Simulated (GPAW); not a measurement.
Input of a GPAW 26.7.0 run:

The input run.py:

```python
from ase import Atoms
from ase.dft.bandgap import bandgap
from ase.io import write
from ase.units import GPa
from gpaw import GPAW, PW, setup_paths

setup_paths.insert(0, '.')

atoms = Atoms(['Ni', 'Mn', 'O', 'O'],
              cell=[[3.094437, 0.0, 0.0],
                    [0.0, 3.094437, 0.0],
                    [0.0, 0.0, 4.374087]],
              scaled_positions=[[0.0, 0.0, 0.0],
                                [0.5, 0.5, 0.5],
                                [0.0, 0.0, 0.5],
                                [0.5, 0.5, 0.0]],
              pbc=True)
atoms.set_initial_magnetic_moments([1.0, 4.0, 0.0, 0.0])

calc = GPAW(mode=PW(800),
            xc='PBEsol',
            kpts={'size': (6, 6, 4), 'gamma': True},
            occupations={'name': 'fermi-dirac', 'width': 0.05},
            nbands=38,
            convergence={'density': 1e-05, 'energy': 1e-05},
            maxiter=150,
            txt='gpaw.txt')
atoms.calc = calc
energy = atoms.get_potential_energy()
forces = atoms.get_forces()
stress = atoms.get_stress()
calc.write('gs.gpw')
write('result.traj', atoms)
print(f'Energy: {energy:.6f} eV')
print('Forces (eV/A):')
print(forces.round(4))
print('Stress (GPa):', (stress / GPa).round(3))
print('Moments:', calc.get_magnetic_moments().round(3))
print('Fermi level:', round(calc.get_fermi_level(), 4), 'eV')
print(f'Gap: {bandgap(calc)[0]:.4f} eV, direct: {bandgap(calc, direct=True)[0]:.4f} eV')

path = atoms.cell.bandpath('GXMGZRAZ,XR,MA', npoints=80, eps=1e-4)
bs_calc = calc.fixed_density(kpts=path, symmetry='off', nbands=53,
                             convergence={'bands': 'CBM+6.0', 'eigenstates': 1e-6}, txt='bands.txt')
bs = bs_calc.band_structure()
bs.write('bs.json')
print(f'Gap on the path: {bandgap(bs_calc)[0]:.4f} eV')
```

Potentials or basis: PAW data sets generated in the run's folder for this functional, pw.

The run is started by

```console
$ gpaw-setup -f PBEsol Mn Ni O
$ OMP_NUM_THREADS=1 python run.py
```

Question: Predict the pressure.

Answer: -12.5 GPa.

Question: Predict the site moments.

Answer: Ni +1.45; Mn +4.09; O +0.15, +0.18 μB.

Levels at the corners of the path, in eV from the Fermi level:
Spin up:
| point | band 23 | band 24 | band 25 | band 26 | band 27 |
| --- | --- | --- | --- | --- | --- |
| Γ | -1.84 | -1.68 | -1.68 | 0.11 | 5.15 |
| X | -1.39 | -0.23 | 0.57 | 5.34 | 5.60 |
| M | -1.68 | -1.68 | -1.57 | 4.54 | 5.80 |
| Γ | -1.84 | -1.68 | -1.68 | 0.11 | 5.15 |
| Z | -1.60 | -1.60 | -1.24 | 3.73 | 4.29 |
| R | -0.09 | 0.63 | 0.77 | 4.16 | 4.25 |
| A | -1.57 | -1.32 | -0.53 | 6.60 | 7.95 |
| Z | -1.60 | -1.60 | -1.24 | 3.73 | 4.29 |
| X | -1.39 | -0.23 | 0.57 | 5.34 | 5.60 |
| R | -0.09 | 0.63 | 0.77 | 4.16 | 4.25 |
| M | -1.68 | -1.68 | -1.57 | 4.54 | 5.80 |
| A | -1.57 | -1.32 | -0.53 | 6.60 | 7.95 |
Spin down:
```
point  band 15  band 16  band 17  band 18  band 19  band 20  band 21  band 22  band 23  band 24
    Γ    -2.82    -2.13    -1.15    -1.15    -0.40    -0.33     0.04     0.77     1.58     1.78
    X    -4.29    -0.97    -0.68    -0.59     0.01     1.71     1.72     1.73     1.88     2.27
    M    -3.82    -1.98    -1.98    -0.58    -0.16     0.03     1.30     1.30     2.01     2.11
    Γ    -2.82    -2.13    -1.15    -1.15    -0.40    -0.33     0.04     0.77     1.58     1.78
    Z    -3.39    -1.98    -0.65    -0.65    -0.38    -0.16     0.13     1.55     1.97     2.05
    R    -4.39    -0.69    -0.68    -0.52     1.51     1.62     2.01     2.15     2.30     3.79
    A    -4.84    -0.94    -0.94    -0.57     0.05     0.68     1.45     1.45     2.15     2.48
    Z    -3.39    -1.98    -0.65    -0.65    -0.38    -0.16     0.13     1.55     1.97     2.05
    X    -4.29    -0.97    -0.68    -0.59     0.01     1.71     1.72     1.73     1.88     2.27
    R    -4.39    -0.69    -0.68    -0.52     1.51     1.62     2.01     2.15     2.30     3.79
    M    -3.82    -1.98    -1.98    -0.58    -0.16     0.03     1.30     1.30     2.01     2.11
    A    -4.84    -0.94    -0.94    -0.57     0.05     0.68     1.45     1.45     2.15     2.48
```

Caveat: the stock nickel data set gives pressures a few GPa off other programs; semilocal functionals often make such compounds metallic where correlation or magnetic order opens a gap, which also shifts bond lengths; only a ferromagnetic start was run, and an antiferromagnetic order may lie lower in energy.

Run time: the PBEsol band structure behind this (4 atoms in its input) took 5.8 min of wall time on one thread of Arm Neoverse V1. The host was shared with other jobs.
